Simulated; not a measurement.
**H7InNSbSi: one molecule under many settings**

How do the results and run time of H7InNSbSi respond when the settings are drawn wide?

Method: the settings change from run to run; program: unnamed code, Gaussian basis.

## Step 1: The relaxed structure

The geometry comes from an earlier relaxation with PBE0-D4 in a triple-zeta def2 set; it is a stationary point, not always the lowest conformer. Sb, In take a core potential in def2 sets; no spin-orbit term is included.

SMILES `[NH2][Sb]([SiH3])[InH2]`, 11 atoms, charge 0, spin multiplicity 1.

Atoms are counted from 1 here; the program's logs count them from 0.

Bond lengths: N1–Sb2 2.076 Å, N1–H5 1.014 Å, N1–H6 1.013 Å, Sb2–Si3 2.591 Å, Sb2–In4 2.783 Å, Si3–H7 1.513 Å, Si3–H8 1.487 Å, Si3–H9 1.484 Å, In4–H10 1.723 Å, In4–H11 1.722 Å. Angles: Sb2–N1–H5 109.6°, Sb2–N1–H6 111.1°, H5–N1–H6 107.0°, N1–Sb2–Si3 89.9°, N1–Sb2–In4 91.3°, Si3–Sb2–In4 71.7°, Sb2–Si3–H7 111.4°, Sb2–Si3–H8 112.3°, Sb2–Si3–H9 110.6°, H7–Si3–H8 105.2°, H7–Si3–H9 105.9°, H8–Si3–H9 111.1°, Sb2–In4–H10 116.1°, Sb2–In4–H11 119.4°, H10–In4–H11 124.5°.

## Step 2: revPBE0/ANO-RCC-VTZP

This run has charge -1, multiplicity 2, D3(BJ) dispersion.

Input file in.yaml:

```yaml
crystal:
  periodic: [false, false, false]
  atoms:
    - {symbol: N, position_ang: [-1.703215, 1.221332, -0.359766]}
    - {symbol: Sb, position_ang: [-1.126931, 0.023033, 1.234739]}
    - {symbol: Si, position_ang: [1.353346, 0.611856, 0.772537]}
    - {symbol: In, position_ang: [-0.081236, -1.887840, -0.496883]}
    - {symbol: H, position_ang: [-2.258281, 1.997596, -0.018308]}
    - {symbol: H, position_ang: [-2.282772, 0.706211, -1.011629]}
    - {symbol: H, position_ang: [1.874834, -0.110210, -0.450995]}
    - {symbol: H, position_ang: [2.248657, 0.193144, 1.883747]}
    - {symbol: H, position_ang: [1.502130, 2.060118, 0.484418]}
    - {symbol: H, position_ang: [-0.480698, -1.699603, -2.162665]}
    - {symbol: H, position_ang: [0.954167, -3.115636, 0.124804]}
basis:
  gaussian: {orbitals: ANO-RCC-VTZP}
total_charge: -1
magnetization: {spin_polarized: true, initial_magnetization: 1}
hamiltonian: {xc: {name: revPBE0}, dispersion: d3bj}
output: {forces: true}
```

The run is started by

```sh
dft run in.yaml --threads 2 --pin off --events-out ev --progress --plain --max-ram 32768MiB --backend cuda --devices 0, --max-vram 18GiB
```

Standard output, cut to the lines that bear on the results:

```text
Functional definition: revPBE0
  name "revPBE0"
  cite "Zhang & Yang, Phys. Rev. Lett. 80, 890 (1998) doi:10.1103/PhysRevLett.80.890"
  cite "Adamo & Barone, J. Chem. Phys. 110, 6158 (1999) doi:10.1063/1.478522"
  cite "Perdew, Burke & Ernzerhof, Phys. Rev. Lett. 77, 3865 (1996) doi:10.1103/PhysRevLett.77.3865"
[...]
2586 factors; their error is unknown
[...]
mean field -345868.60287329 eV, -12710.4367174340 hartree, gradient 1.2e-5 eV, S^2 0.755431; 6 other end points of the search recorded, 0 dependent functions left out
[...]
reference -345868.60295254 eV, -12710.4367203466 hartree; 65, 64 occupied and 233, 234 virtual orbitals, 2586 factors
Total energy: -345869.23957294 eV, -12710.4601157147 hartree
Relativity: scalar
Atom 0 at    -1.703215     1.221332    -0.359766 Å, force    -0.123839     0.371927    -0.213910 eV/Å
Atom 1 at    -1.126931     0.023033     1.234739 Å, force     0.442842    -0.116930     0.201458 eV/Å
Atom 2 at     1.353346     0.611856     0.772537 Å, force    -0.251685    -0.018102    -0.294805 eV/Å
Atom 3 at    -0.081236    -1.887840    -0.496883 Å, force    -0.749791    -1.169236    -0.241081 eV/Å
Atom 4 at    -2.258281     1.997596    -0.018308 Å, force    -0.020046    -0.058124    -0.016540 eV/Å
Atom 5 at    -2.282772     0.706211    -1.011629 Å, force     0.011226    -0.101828     0.024530 eV/Å
Atom 6 at     1.874834    -0.110210    -0.450995 Å, force     0.031232     0.346622     0.246631 eV/Å
Atom 7 at     2.248657     0.193144     1.883747 Å, force     0.155852     0.006046     0.192883 eV/Å
Atom 8 at     1.502130     2.060118     0.484418 Å, force     0.309414     0.581849     0.099395 eV/Å
Atom 9 at    -0.480698    -1.699603    -2.162665 Å, force     0.115561     0.216996    -0.112740 eV/Å
Atom 10 at     0.954167    -3.115636     0.124804 Å, force     0.079233    -0.059220     0.114180 eV/Å
Dipole moment:    -0.419887     0.584987     0.450942 e Å
```

Wall time 28 s (1 × H100 (card shared with other runs) with 2 threads of AMD EPYC 7R13, shared host); peak host memory 1.5 GiB.

Largest force 1.410 eV/Å, ⟨S²⟩ 0.755.

## Step 3: PBEsol/def2-TZVPP

Set apart from the defaults: atoms shaken by 0.15 Å, D3(BJ) dispersion.

Input file in.yaml:

```yaml
crystal:
  periodic: [false, false, false]
  atoms:
    - {symbol: N, position_ang: [-1.721662, 1.162826, -0.422877]}
    - {symbol: Sb, position_ang: [-1.219642, 0.072972, 1.379305]}
    - {symbol: Si, position_ang: [1.325373, 0.629685, 0.860624]}
    - {symbol: In, position_ang: [-0.287473, -1.704737, -0.490833]}
    - {symbol: H, position_ang: [-2.135503, 2.029115, -0.054346]}
    - {symbol: H, position_ang: [-2.159599, 0.935076, -1.244557]}
    - {symbol: H, position_ang: [2.094269, -0.255913, -0.404810]}
    - {symbol: H, position_ang: [2.336147, 0.114317, 1.961088]}
    - {symbol: H, position_ang: [1.547218, 2.083180, 0.363151]}
    - {symbol: H, position_ang: [-0.516911, -1.895201, -2.193345]}
    - {symbol: H, position_ang: [0.734114, -3.063779, 0.158911]}
basis:
  gaussian: {orbitals: def2-TZVPP}
hamiltonian: {xc: {name: PBEsol}, dispersion: d3bj}
```

The command is unchanged.

Standard output:

```text
Functional definition: PBEsol
  name "PBEsol"
  cite "Perdew et al., Phys. Rev. Lett. 100, 136406 (2008) doi:10.1103/PhysRevLett.100.136406"
  cite "Perdew, Burke & Ernzerhof, Phys. Rev. Lett. 77, 3865 (1996) doi:10.1103/PhysRevLett.77.3865"
  parent pbesol
  exchange = pbesol_x
  correlation = pbesol_c
1627 factors; their error is unknown
mean field evaluation 1: about -21140.1608 eV, gradient 7.9e1 eV
mean field evaluation 2: about -21040.9886 eV, gradient 1.6e2 eV
mean field evaluation 4: about -21151.6871 eV, gradient 2.4e1 eV
mean field evaluation 8: about -21153.1227 eV, gradient 3.3e-1 eV
mean field evaluation 16: about -21153.0953 eV, gradient 3.1e-3 eV
mean field -21153.09530918 eV, -777.3619145294 hartree, gradient 5.0e-5 eV, S^2 0.000000; 0 other end points of the search recorded, 0 dependent functions left out
reference -21153.09537295 eV, -777.3619168727 hartree; 36, 36 occupied and 235, 235 virtual orbitals, 1627 factors
Total energy: -21153.25178569 eV, -777.3676649352 hartree
```

It took 8 s on 1 × H100 (card shared with other runs) with 2 threads of AMD EPYC 7R13, shared host; peak host memory 0.82 GiB.

## Step 4: r2SCAN0/def2-mTZVPP

Set apart from the defaults: a grid of angular degree 47, D4 dispersion.

Input file in.yaml:

```yaml
crystal:
  periodic: [false, false, false]
  atoms:
    - {symbol: N, position_ang: [-1.703215, 1.221332, -0.359766]}
    - {symbol: Sb, position_ang: [-1.126931, 0.023033, 1.234739]}
    - {symbol: Si, position_ang: [1.353346, 0.611856, 0.772537]}
    - {symbol: In, position_ang: [-0.081236, -1.887840, -0.496883]}
    - {symbol: H, position_ang: [-2.258281, 1.997596, -0.018308]}
    - {symbol: H, position_ang: [-2.282772, 0.706211, -1.011629]}
    - {symbol: H, position_ang: [1.874834, -0.110210, -0.450995]}
    - {symbol: H, position_ang: [2.248657, 0.193144, 1.883747]}
    - {symbol: H, position_ang: [1.502130, 2.060118, 0.484418]}
    - {symbol: H, position_ang: [-0.480698, -1.699603, -2.162665]}
    - {symbol: H, position_ang: [0.954167, -3.115636, 0.124804]}
basis:
  gaussian: {orbitals: def2-mTZVPP, final_grid: {core_spheres: 20, valence_spheres: 16, degree: 47}}
hamiltonian: {xc: {name: r2SCAN0}, dispersion: d4}
```

The run is started by

```sh
dft run in.yaml --threads 2 --pin off --events-out ev --progress --plain --max-ram 32768MiB --backend cpu
```

Standard output, cut to the lines that bear on the results:

```text
Functional definition: r2SCAN0
  name "r2SCAN0"
  cite "Bursch, Neugebauer, Ehlert & Grimme, J. Chem. Phys. 156, 134105 (2022) doi:10.1063/5.0086040"
  cite "Furness, Kaplan, Ning, Perdew & Sun, J. Phys. Chem. Lett. 11, 8208 (2020) doi:10.1021/acs.jpclett.0c02405"
  cite "Furness, Kaplan, Ning, Perdew & Sun, J. Phys. Chem. Lett. 11, 9248 (2020) doi:10.1021/acs.jpclett.0c03077"
  parent r2scan
[...]
1677 factors; their error is unknown
[...]
mean field -21194.63828883 eV, -778.8885908725 hartree, gradient 1.7e-5 eV, S^2 0.000000; 0 other end points of the search recorded, 0 dependent functions left out
reference -21194.63830796 eV, -778.8885915756 hartree; 36, 36 occupied and 122, 122 virtual orbitals, 1677 factors
Total energy: -21194.73162834 eV, -778.8920210363 hartree
```

It took 7 s on 2 threads of AMD EPYC 7R13, shared host; peak memory 0.47 GiB.

## Step 5: r2SCANh/x2c-TZVPPall

This run has coordinates scaled by 1.05, a grid of angular degree 11, a point charge of 1.00 e beside it, the search for lower states set to off.

Input file in.yaml:

```yaml
crystal:
  periodic: [false, false, false]
  atoms:
    - {symbol: N, position_ang: [-1.788376, 1.282399, -0.377754]}
    - {symbol: Sb, position_ang: [-1.183278, 0.024185, 1.296476]}
    - {symbol: Si, position_ang: [1.421013, 0.642449, 0.811164]}
    - {symbol: In, position_ang: [-0.085298, -1.982232, -0.521727]}
    - {symbol: H, position_ang: [-2.371195, 2.097475, -0.019224]}
    - {symbol: H, position_ang: [-2.396911, 0.741521, -1.062211]}
    - {symbol: H, position_ang: [1.968575, -0.115720, -0.473545]}
    - {symbol: H, position_ang: [2.361090, 0.202801, 1.977935]}
    - {symbol: H, position_ang: [1.577237, 2.163123, 0.508639]}
    - {symbol: H, position_ang: [-0.504733, -1.784583, -2.270798]}
    - {symbol: H, position_ang: [1.001876, -3.271418, 0.131044]}
basis:
  gaussian: {orbitals: x2c-TZVPPall, final_grid: {core_spheres: 5, valence_spheres: 4, degree: 11}, point_charges: [{charge: 1.00, position_ang: [6.448, 0.114, -0.222]}]}
hamiltonian: {xc: {name: r2SCANh}}
scf: {lower_state_search: off}
output: {forces: true}
```

The run is started by

```sh
dft run in.yaml --threads 2 --pin off --events-out ev --progress --plain --max-ram 32768MiB --backend cuda --devices 0, --max-vram 18GiB
```

Standard output, cut to the lines that bear on the results:

```text
Functional definition: r2SCANh
  name "r2SCANh"
  cite "Bursch, Neugebauer, Ehlert & Grimme, J. Chem. Phys. 156, 134105 (2022) doi:10.1063/5.0086040"
  cite "Furness, Kaplan, Ning, Perdew & Sun, J. Phys. Chem. Lett. 11, 8208 (2020) doi:10.1021/acs.jpclett.0c02405"
  cite "Furness, Kaplan, Ning, Perdew & Sun, J. Phys. Chem. Lett. 11, 9248 (2020) doi:10.1021/acs.jpclett.0c03077"
  parent r2scan
[...]
2033 factors; their error is unknown
[...]
mean field -345884.63136215 eV, -12711.0257535354 hartree, gradient 7.7e-6 eV, S^2 0.000000; 0 other end points of the search recorded, 0 dependent functions left out
[...]
reference -345884.63137770 eV, -12711.0257541068 hartree; 64, 64 occupied and 227, 227 virtual orbitals, 2033 factors
Total energy: -345884.63137770 eV, -12711.0257541068 hartree
Relativity: scalar
[...]
Atom 2 at     1.421013     0.642449     0.811164 Å, force    -0.008169     0.105146    -0.122984 eV/Å
Atom 3 at    -0.085298    -1.982232    -0.521727 Å, force    -0.111660    -0.041293    -0.126195 eV/Å
Atom 4 at    -2.371195     2.097475    -0.019224 Å, force     0.933366    -1.670795    -0.622037 eV/Å
Atom 5 at    -2.396911     0.741521    -1.062211 Å, force     0.984552     0.925425     1.404855 eV/Å
Atom 6 at     1.968575    -0.115720    -0.473545 Å, force    -0.222936     0.503108     0.837671 eV/Å
Atom 7 at     2.361090     0.202801     1.977935 Å, force    -0.537025     0.323553    -0.858567 eV/Å
Atom 8 at     1.577237     2.163123     0.508639 Å, force     0.009932    -1.139571     0.208604 eV/Å
Atom 9 at    -0.504733    -1.784583    -2.270798 Å, force     0.268628    -0.085868     0.900863 eV/Å
Atom 10 at     1.001876    -3.271418     0.131044 Å, force    -0.427770     0.645435    -0.311648 eV/Å
Dipole moment:    -0.779326    -0.084921     0.156829 e Å
Checks for a lower state left out: stability, starts, cluster_reference, orbital_swaps, neighbouring_geometries, increment
```

Run time: 11 s. Hardware: 1 × H100 (card shared with other runs) with 2 threads of AMD EPYC 7R13, shared host; peak host memory 1 GiB.

Largest force 2.012 eV/Å, dipole 3.84 D.

[end of part 1 of 2]
